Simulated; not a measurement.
# Hg: a listed cell, distorted in several ways

A set of self-consistent runs on Hg under further strains and shifts, swapped elements, distortions that keep the symmetry, to map its energy surface near the listed cell.

Computed with an electronic-structure code (DFT PBEsol, scalar-relativistic, plane waves, PAW, unless a step's input says otherwise).

## Step 1: The structure to begin with

Symmetry: Cmce, No. 64, orthorhombic system. Conventional cell: a = 5.518 Å, b = 11.526 Å, c = 3.389 Å, α = 90.00°, β = 90.00°, γ = 90.00°. Around Hg (site symmetry m) lie 9 Hg at 3.02 to 3.39 Å.

As a file:

```cif
data_structure
_symmetry_space_group_name_H-M 'P 1'
_symmetry_Int_Tables_number 1
_cell_length_a 6.3896
_cell_length_b 6.3896
_cell_length_c 3.3892
_cell_angle_alpha 90.000
_cell_angle_beta 90.000
_cell_angle_gamma 128.832
_cell_volume 107.79
loop_
_atom_site_label
_atom_site_type_symbol
_atom_site_fract_x
_atom_site_fract_y
_atom_site_fract_z
_atom_site_occupancy
Hg1 Hg 0.36917 0.63083 0.50075 1
Hg2 Hg 0.86917 0.13083 0.99925 1
Hg3 Hg 0.13083 0.86917 0.00075 1
Hg4 Hg 0.63083 0.36917 0.49925 1
```

The structure comes from the Materials Project (structure only).

## Step 2: A change within the space group

What differs from the listed cell: strain xx, yy, zz, yz, xz, xy = -4.5, -1.9, -5.2, +0.0, +0.0, +0.0 %; atoms moved by 0.10 Å root mean square, at most 0.10 Å.

Input file input.yaml:

```yaml
crystal:
  lattice:
    - [2.633813513, -5.6547779458, 0.0]
    - [2.633813513, 5.6547779458, 0.0]
    - [0.0, 0.0, 3.2125295951]
  atoms:
    - { symbol: Hg, position: [0.370191365, 0.629808635, 0.4714515861] }
    - { symbol: Hg, position: [0.870191365, 0.129808635, 1.0285484139] }
    - { symbol: Hg, position: [0.129808635, 0.870191365, -0.0285484139] }
    - { symbol: Hg, position: [0.629808635, 0.370191365, 0.5285484139] }
basis:
  ecutwfc: 420
kpoints:
  mp_grid: { grid: [8, 8, 12] }
hamiltonian:
  xc: pbesol
scf:
  occupations: { method: gaussian, width: 0.1 }
output:
  forces: true
  stress: true
  eigenvalues: true
```

Command:

```sh
> dft run input.yaml --threads 1 --pin off --max-ram 1331MiB --backend cpu --events-out ev --progress --plain --runs-dir out
```

The log of the run, cut to the lines that bear on the results:

```text
Warning: RAYON_NUM_THREADS=1 ignored (pool sized by the plan → 1); use --threads N
[...]
Pseudopotentials: kind: paw
Pseudopotential: Hg, paw, valence charge 20, recommended cutoff 420 eV (normal), Hg.paw
Functional definition: PBEsol
[...]
Crystal: 4 atoms, lattice volume = 95.692 Å³
Basis set: ecut = 420 eV, 1865 PW (Γ), exchange–correlation on 90×90×48 points (8 copies of the dense FFT grid, shifted against one another)
Bands: 48, of which v1, the nominal top of the filled ones, is band 40 counted from 1 (39 counted from 0)
Symmetry: 8 space group operations
Space group: Cmce (ITA 64), of the structure as read, at distance tolerance 4.6e-5 Å
k-points: 147 of 768
[...]
SCF iter   1: F=—  HF=-54672.028082 eV  |F-HF|=—  |Δ(HF+E_count)|=         —  Δρ=3.46e-3  dr2=1.57e-2  ethr=1.77e-3  ⟨swp⟩=6.6  Hψ=24480  notcnv=0  defer=53
[...]
SCF iter   7: F=-54672.025692 eV  HF=-54672.025692 eV  |F-HF|=7.20e-10  |Δ(HF+E_count)|=   3.83e-8  Δρ=2.73e-6  dr2=7.21e-9  ethr=1.25e-10  ⟨swp⟩=8.8  Hψ=28336  notcnv=0
[...]
SCF converged after 7 iterations
Free energy (F): -54672.025692 eV
[...]
E sigma→0 (E₀):  -54672.023168 eV
Entropy (-TS):   -0.005047 eV (-1.262 meV/atom)
Fermi energy:    14.429326 eV
[...]
--- Forces (eV/Å), atoms counted from 1 ---
  atom   1  Hg    -0.00000000    -0.02548978     0.07192608
  atom   2  Hg    -0.00000000    -0.02548978    -0.07192608
  atom   3  Hg     0.00000000     0.02548978     0.07192608
  atom   4  Hg     0.00000000     0.02548978    -0.07192608
[...]
--- Stress (GPa, compression-positive) ---
        0.702788       0.000000       0.000000
        0.000000       0.363540       0.000000
        0.000000       0.000000      -0.275800
  P = ⅓ Tr σ = 0.2635 GPa (2.635 kbar)
--- Band table (eV; the first three rows and the last of 147) ---
[...]
```

Run time: 46 s. Hardware: 1 thread of an x86-64 CPU, shared host; peak memory 0.68 GiB.

## Step 3: A change within the space group

Against the listed cell: strain xx, yy, zz, yz, xz, xy = +0.1, +1.7, +0.4, +0.0, +0.0, +0.0 %; atoms moved by 0.03 Å root mean square, at most 0.03 Å.

Input file input.yaml:

```yaml
crystal:
  lattice:
    - [2.7606548594, -5.8627114846, 0.0]
    - [2.7606548594, 5.8627114846, 0.0]
    - [0.0, 0.0, 3.4029373691]
  atoms:
    - { symbol: Hg, position: [0.3716026558, 0.6283973442, 0.5038569582] }
    - { symbol: Hg, position: [0.8716026558, 0.1283973442, 0.9961430418] }
    - { symbol: Hg, position: [0.1283973442, 0.8716026558, 0.0038569582] }
    - { symbol: Hg, position: [0.6283973442, 0.3716026558, 0.4961430418] }
basis:
  ecutwfc: 420
kpoints:
  mp_grid: { grid: [8, 8, 12] }
hamiltonian:
  xc: pbesol
scf:
  occupations: { method: gaussian, width: 0.1 }
output:
  forces: true
  stress: true
  eigenvalues: true
  populations: true
```

Command:

```sh
> dft run input.yaml --threads 1 --pin off --max-ram 1331MiB --backend cpu --events-out ev --progress --plain --runs-dir out
```

The log of the run, cut to the lines that bear on the results:

```text
Warning: RAYON_NUM_THREADS=1 ignored (pool sized by the plan → 1); use --threads N
[...]
[... 3 set-up lines as earlier in the session ...]
[...]
Crystal: 4 atoms, lattice volume = 110.153 Å³
Basis set: ecut = 420 eV, 2153 PW (Γ), exchange–correlation on 90×90×48 points (8 copies of the dense FFT grid, shifted against one another)
Bands: 48, of which v1, the nominal top of the filled ones, is band 40 counted from 1 (39 counted from 0)
[... 1 set-up line as earlier in the session ...]
Space group: Cmce (ITA 64), of the structure as read, at distance tolerance 4.8e-5 Å
k-points: 147 of 768
[...]
SCF iter   1: F=—  HF=-54671.870038 eV  |F-HF|=—  |Δ(HF+E_count)|=         —  Δρ=3.24e-3  dr2=1.93e-2  ethr=1.77e-3  ⟨swp⟩=6.6  Hψ=24548  notcnv=0  defer=35
[...]
SCF iter   6: F=-54671.866387 eV  HF=-54671.866387 eV  |F-HF|=4.23e-8  |Δ(HF+E_count)|=   1.22e-7  Δρ=8.61e-6  dr2=6.11e-8  ethr=1.25e-10  ⟨swp⟩=9.1  Hψ=30851  notcnv=0
[...]
SCF converged after 6 iterations
Free energy (F): -54671.866387 eV
[...]
E sigma→0 (E₀):  -54671.863748 eV
Entropy (-TS):   -0.005279 eV (-1.320 meV/atom)
Fermi energy:    11.784701 eV
[...]
--- Forces (eV/Å), atoms counted from 1 ---
  atom   1  Hg     0.00000000     0.11688495    -0.00230930
  atom   2  Hg     0.00000000     0.11688495     0.00230930
  atom   3  Hg     0.00000000    -0.11688495    -0.00230930
  atom   4  Hg     0.00000000    -0.11688495     0.00230930
[...]
--- Stress (GPa, compression-positive) ---
       -3.148948       0.000000       0.000000
        0.000000      -2.774878       0.000000
        0.000000       0.000000      -2.909425
  P = ⅓ Tr σ = -2.9444 GPa (-29.444 kbar)
--- Band table (eV; the first three rows and the last of 147) ---
[...]
--- Löwdin populations: 4 sites ---
  site symbol       q [e]
     0     Hg     19.7789
     1     Hg     19.7789
     2     Hg     19.7789
     3     Hg     19.7789
  spilling = 0.011055 (of n_electrons = 80.000000)
```

It took 64 s on 1 thread of an x86-64 CPU, shared host; peak memory 0.71 GiB.

Per atom:

| atom | Löwdin electrons |
| --- | --- |
| Hg1 | 19.78 |
| Hg2 | 19.78 |
| Hg3 | 19.78 |
| Hg4 | 19.78 |

The Löwdin counts miss 0.88 of the 80 electrons, which the atomic orbitals do not span, so they are no charges.

## Step 4: Substitution of an element, cell strained: Hg → Mg, first probe

The change: Mg takes all sites of Hg, and lengths are scaled by 1.041 as a first guess of the size; strain xx, yy, zz, yz, xz, xy = -2.4, -2.4, -2.4, +0.0, +0.0, +0.0 %.

Input file input.yaml:

```yaml
crystal:
  lattice:
    - [2.8037700559, -5.8561753154, 0.0]
    - [2.8037700559, 5.8561753154, 0.0]
    - [0.0, 0.0, 3.4439671047]
  atoms:
    - { symbol: Mg, position: [0.36916554, 0.63083446, 0.50074971] }
    - { symbol: Mg, position: [0.86916554, 0.13083446, 0.99925029] }
    - { symbol: Mg, position: [0.13083446, 0.86916554, 0.00074971] }
    - { symbol: Mg, position: [0.63083446, 0.36916554, 0.49925029] }
basis:
  ecutwfc: 420
kpoints:
  mp_grid: { grid: [4, 4, 6] }
hamiltonian:
  xc: pbesol
scf:
  occupations: { method: gaussian, width: 0.1 }
output:
  forces: true
  stress: true
  eigenvalues: true
```

Command:

```sh
> dft run input.yaml --threads 1 --pin off --max-ram 1331MiB --backend cpu --events-out ev --progress --plain --runs-dir out
```

The log of the run, cut to the lines that bear on the results:

```text
[...]
SCF converged after 6 iterations
Free energy (F): -7647.307897 eV
[...]
E sigma→0 (E₀):  -7647.303493 eV
Entropy (-TS):   -0.008808 eV (-2.202 meV/atom)
Fermi energy:    3.964438 eV
[...]
--- Forces (eV/Å), atoms counted from 1 ---
  atom   1  Mg     0.00000000     0.18674771    -0.00286434
  atom   2  Mg     0.00000000     0.18674771     0.00286434
  atom   3  Mg    -0.00000000    -0.18674771    -0.00286434
  atom   4  Mg    -0.00000000    -0.18674771     0.00286434
[...]
--- Stress (GPa, compression-positive) ---
       -4.291550       0.000000       0.000000
        0.000000      -2.402731      -0.000000
        0.000000      -0.000000      -4.552848
  P = ⅓ Tr σ = -3.7490 GPa (-37.490 kbar)
--- Band table (eV; the first three rows and the last of 28) ---
  k-point 0: bands = ["-71.9201", "-71.9186", "-71.9183", "-71.9180", "-38.8773", "-38.8671", "-38.8670", "-38.8668", "-38.8621", "-38.8580", "-38.8556", "-38.8543", "-38.8520", "-38.8518", "-38.8507", "-38.8502", "-2.0609", "2.1559", "2.3791", "3.4600", "3.5673", "3.8317", "3.9220", "9.7485"]
[...]
```

Run time: 5.7 s. Hardware: 1 thread of an x86-64 CPU, shared host; peak memory 0.38 GiB.

## Step 5: Substitution of an element, cell strained: Hg → Mg

input.yaml: that of step 4 with these lines changed.

```diff
@@ -13,3 +13,3 @@
 kpoints:
-  mp_grid: { grid: [4, 4, 6] }
+  mp_grid: { grid: [8, 8, 12] }
 hamiltonian:
```

Command:

```sh
> dft run input.yaml --threads 1 --pin off --max-ram 1331MiB --backend cpu --events-out ev --progress --plain --runs-dir out
```

The log of the run, cut to the lines that bear on the results:

```text
Warning: RAYON_NUM_THREADS=1 ignored (pool sized by the plan → 1); use --threads N
[...]
[... 1 set-up line as earlier in the session ...]
Pseudopotential: Mg, paw, valence charge 10, recommended cutoff 420 eV (normal), Mg.paw
[... 1 set-up line as earlier in the session ...]
[...]
Crystal: 4 atoms, lattice volume = 113.096 Å³
Basis set: ecut = 420 eV, 2225 PW (Γ), exchange–correlation on 90×90×48 points (8 copies of the dense FFT grid, shifted against one another)
Bands: 24, of which v1, the nominal top of the filled ones, is band 20 counted from 1 (19 counted from 0)
[... 2 set-up lines as earlier in the session ...]
k-points: 147 of 768
[...]
SCF iter   1: F=—  HF=-7647.358774 eV  |F-HF|=—  |Δ(HF+E_count)|=         —  Δρ=1.61e-3  dr2=1.19e-3  ethr=1.77e-3  ⟨swp⟩=5.9  Hψ=16107  notcnv=0
[...]
SCF iter   6: F=-7647.357319 eV  HF=-7647.357319 eV  |F-HF|=2.39e-10  |Δ(HF+E_count)|=   1.35e-8  Δρ=9.02e-7  dr2=9.18e-10  ethr=8.80e-11  ⟨swp⟩=2.4  Hψ=13165  notcnv=0
[...]
SCF converged after 6 iterations
Free energy (F): -7647.357319 eV
[...]
E sigma→0 (E₀):  -7647.352371 eV
Entropy (-TS):   -0.009896 eV (-2.474 meV/atom)
Fermi energy:    3.995520 eV
[...]
--- Forces (eV/Å), atoms counted from 1 ---
  atom   1  Mg     0.00000000     0.19359389    -0.00286822
  atom   2  Mg     0.00000000     0.19359389     0.00286822
  atom   3  Mg    -0.00000000    -0.19359389    -0.00286822
  atom   4  Mg    -0.00000000    -0.19359389     0.00286822
[...]
--- Stress (GPa, compression-positive) ---
       -4.552246       0.000000       0.000000
        0.000000      -2.406176      -0.000000
        0.000000      -0.000000      -4.449118
  P = ⅓ Tr σ = -3.8025 GPa (-38.025 kbar)
--- Band table (eV; the first three rows and the last of 147) ---
[... band rows left out ...]
[...]
```

It took 26 s on 1 thread of an x86-64 CPU, shared host; peak memory 0.55 GiB.

## Step 6: Changed: occupations.method tetrahedron_uncorrected, width left out

input.yaml: that of step 5 with these lines changed.

```diff
@@ -17,6 +17,6 @@
 scf:
-  occupations: { method: gaussian, width: 0.1 }
+  occupations: { method: tetrahedron_uncorrected }
 output:
   forces: true
+  eigenvalues: true
   stress: true
-  eigenvalues: true
```

Command:

```sh
> dft run input.yaml --threads 1 --pin off --max-ram 1331MiB --backend cpu --events-out ev --progress --plain --runs-dir out
```

The log of the run, cut to the lines that bear on the results:

```text
Warning: RAYON_NUM_THREADS=1 ignored (pool sized by the plan → 1); use --threads N
[...]
[... 3 set-up lines as earlier in the session ...]
[...]
Crystal: 4 atoms, lattice volume = 113.096 Å³
Basis set: ecut = 420 eV, 2225 PW (Γ), exchange–correlation on 90×90×48 points (8 copies of the dense FFT grid, shifted against one another)
Bands: 24, of which v1, the nominal top of the filled ones, is band 20 counted from 1 (19 counted from 0)
[... 2 set-up lines as earlier in the session ...]
k-points: 147 of 768
[...]
SCF iter   1: F=—  HF=-7647.217834 eV  |F-HF|=—  |Δ(HF+E_count)|=         —  Δρ=1.70e-3  dr2=2.37e-3  ethr=1.77e-3  ⟨swp⟩=6.2  Hψ=16357  notcnv=0
[...]
SCF iter   6: F=-7647.216166 eV  HF=-7647.216166 eV  |F-HF|=1.24e-9  |Δ(HF+E_count)|=   3.17e-8  Δρ=2.29e-6  dr2=9.51e-9  ethr=2.50e-10  ⟨swp⟩=4.0  Hψ=10774  notcnv=0
[...]
SCF converged after 6 iterations
Free energy (F): -7647.216166 eV
[...]
E sigma→0 (E₀):  -7647.216166 eV
Entropy (-TS):   -0.000392 eV (-0.098 meV/atom)
Fermi energy:    4.023028 eV
[...]
--- Forces (eV/Å), atoms counted from 1 ---
  atom   1  Mg     0.00000000     0.23218547    -0.00281678
  atom   2  Mg     0.00000000     0.23218547     0.00281678
  atom   3  Mg    -0.00000000    -0.23218547    -0.00281678
  atom   4  Mg    -0.00000000    -0.23218547     0.00281678
[...]
--- Stress (GPa, compression-positive) ---
       -4.156613       0.000000       0.000000
        0.000000      -2.333384      -0.000000
        0.000000      -0.000000      -4.644015
  P = ⅓ Tr σ = -3.7113 GPa (-37.113 kbar)
--- Band table (eV; the first three rows and the last of 147) ---
  k-point 0: bands = ["-71.9201", "-71.9185", "-71.9182", "-71.9180", "-38.8796", "-38.8693", "-38.8663", "-38.8660", "-38.8643", "-38.8578", "-38.8560", "-38.8523", "-38.8510", "-38.8501", "-38.8495", "-38.8487", "-2.0588", "2.1592", "2.3754", "3.4704", "3.5793", "3.8245", "3.9099", "9.7513"]
[...]
```

Run time: 26 s. Hardware: 1 thread of an x86-64 CPU, shared host; peak memory 0.55 GiB.

| run | ending | energy change | pressure (GPa) | gap (eV) | force (eV/Å) | cycles | time |
| --- | --- | --- | --- | --- | --- | --- | --- |
| step 5 | converged | 0 | -3.8 | 0.00 | 0.19 | 6 | 26 s |
| variant | converged | +34.1 meV/atom (σ→0) | -3.7 | 0.00 | 0.23 | 6 | 26 s |

Changing the smearing moves the energy by +34.1 meV/atom (σ→0 values), and the largest force goes from 0.19 to 0.23 eV/Å.

## Step 7: A distortion of lower symmetry

Against the listed cell: strain xx, yy, zz, yz, xz, xy = +2.7, +5.0, +6.3, +0.0, -6.0, +0.0 %; atoms moved by 0.25 Å root mean square, at most 0.32 Å.

Input file input.yaml:

```yaml
crystal:
  lattice:
    - [2.834160482, -6.0486298871, -0.1655532039]
    - [2.834160482, 6.0486298871, -0.1655532039]
    - [-0.2033546892, 0.0, 3.6042585114]
  atoms:
    - { symbol: Hg, position: [0.3735530568, 0.6437284351, 0.5365899626] }
    - { symbol: Hg, position: [0.8562715649, 0.1264469432, 0.9634100374] }
    - { symbol: Hg, position: [0.1861427785, 0.9159674002, 0.0462530299] }
    - { symbol: Hg, position: [0.5840325998, 0.3138572215, 0.4537469701] }
basis:
  ecutwfc: 420
kpoints:
  mp_grid: { grid: [8, 8, 10] }
hamiltonian:
  xc: pbesol
scf:
  occupations: { method: gaussian, width: 0.1 }
output:
  forces: true
  stress: true
  eigenvalues: true
```

Command:

```sh
> dft run input.yaml --threads 1 --pin off --max-ram 1331MiB --backend cpu --events-out ev --progress --plain --runs-dir out
```

The log of the run:

```text
Warning: RAYON_NUM_THREADS=1 ignored (pool sized by the plan → 1); use --threads N
Engine: dft, x86_64-unknown-linux-gnu
[... 3 set-up lines as earlier in the session ...]
  exchange = pbesol_x
  correlation = pbesol_c
Crystal: 4 atoms, lattice volume = 123.167 Å³
Basis set: ecut = 420 eV, 2389 PW (Γ), exchange–correlation on 90×90×50 points (8 copies of the dense FFT grid, shifted against one another)
Bands: 48, of which v1, the nominal top of the filled ones, is band 40 counted from 1 (39 counted from 0)
Symmetry: 2 space group operations
Space group: C2 (ITA 5), of the structure as read, at distance tolerance 5.0e-5 Å
k-points: 186 of 640 (time reversal used)
Non-local potential: Hg, projectors of the file, l = 0: 3, l = 1: 2, l = 2: 2, l = 3: 1
PAW form: soft (Blöchl's): semilocal exchange-correlation on the pseudo side does not see the compensation charge
PAW frozen core: Hg, regenerated for the run's functional, and the local potential with it (the file was generated under x = pbe(κ = 0.804, μ = 0.2195149727645171), c = pbe(β = 0.06672455060314922))
PAW one-centre angular grid: Hg, 590 points (default); XC on 64 Gauss nodes
Initial density: superposition of atomic densities (neutral atoms: chi_scale 0, normalization atom), corrected by the library's trained network
Initial wavefunctions: pseudopotential atomic-orbital guess
Functional: x = pbesol(κ = 0.804, μ = 0.12345679012345678), c = pbesol(β = 0.046)
SCF iter   1: F=—  HF=-54671.166890 eV  |F-HF|=—  |Δ(HF+E_count)|=         —  Δρ=2.80e-3  dr2=1.24e-2  ethr=1.77e-3  ⟨swp⟩=7.1  Hψ=35784  notcnv=0  defer=43
preconditioner: auto → Kerker (q_TF=auto, 2.539 Å⁻¹)  [metal: Δε(μ)=0.017 eV  Ē_g=10.182 eV  σ=0.100 eV  W_gap=0.09  n_scr=36 (ndim 8)  ℏωp=23.2 eV  f_vac=0.068  D(μ)=0.65/eV (n_scr^D=0)]
SCF iter   2: F=—  HF=-54671.164478 eV  |F-HF|=—  |Δ(HF+E_count)|=   2.41e-3  Δρ=1.40e-3  dr2=3.93e-3  ethr=1.55e-5  ⟨swp⟩=2.0  Hψ=14742  notcnv=0  defer=54
SCF iter   3: F=—  HF=-54671.163599 eV  |F-HF|=—  |Δ(HF+E_count)|=   8.79e-4  Δρ=3.96e-4  dr2=5.32e-4  ethr=4.91e-6  ⟨swp⟩=2.1  Hψ=12598  notcnv=0  defer=54
SCF iter   4: F=—  HF=-54671.163527 eV  |F-HF|=—  |Δ(HF+E_count)|=   7.24e-5  Δρ=1.34e-4  dr2=7.82e-5  ethr=6.65e-7  ⟨swp⟩=2.0  Hψ=9034  notcnv=0  defer=54
SCF iter   5: F=—  HF=-54671.163508 eV  |F-HF|=—  |Δ(HF+E_count)|=   1.90e-5  Δρ=5.46e-5  dr2=1.17e-5  ethr=9.78e-8  ⟨swp⟩=2.2  Hψ=9772  notcnv=0  defer=54
SCF iter   6: F=—  HF=-54671.163507 eV  |F-HF|=—  |Δ(HF+E_count)|=   6.88e-7  Δρ=2.20e-5  dr2=1.34e-6  ethr=1.46e-8  ⟨swp⟩=2.8  Hψ=12555  notcnv=0  defer=54
SCF iter   7: F=—  HF=-54671.163507 eV  |F-HF|=—  |Δ(HF+E_count)|=   1.03e-7  Δρ=9.77e-6  dr2=2.56e-7  ethr=1.67e-9  ⟨swp⟩=2.0  Hψ=11995  notcnv=0  defer=54
```

Wall time 2.2 min (1 thread of an x86-64 CPU, shared host).

Time ran out before the run ended; nothing from it is used below.

## Step 8: Results

| step | case | energy (meV/atom) | pressure (GPa) | largest force (eV/Å) | gap on the mesh (eV) |
| --- | --- | --- | --- | --- | --- |
| 2 | a change within the space group | +0.0 | 0.3 | 0.08 | 0.00 |
| 3 | a change within the space group | +39.9 | -2.9 | 0.12 | 0.00 |
| 5 | substitution of an element, cell strained: Hg → Mg | n/a | -3.8 | 0.19 | 0.00 |
| 7 | a distortion of lower symmetry | timeout |  |  |  |

Energies are counted from step 2, with the smearing taken to zero. Other atoms or functionals have another zero of energy (n/a). A gap of 0.00 means none on the mesh at this level.

What this shows: Among the distorted cells of the listed formula and level the largest force, 0.12 eV/Å, comes in step 3, shared by 4 atoms. The distorted cells of the listed formula and level show no gap on the mesh. Spin-orbit coupling is left out for Hg.
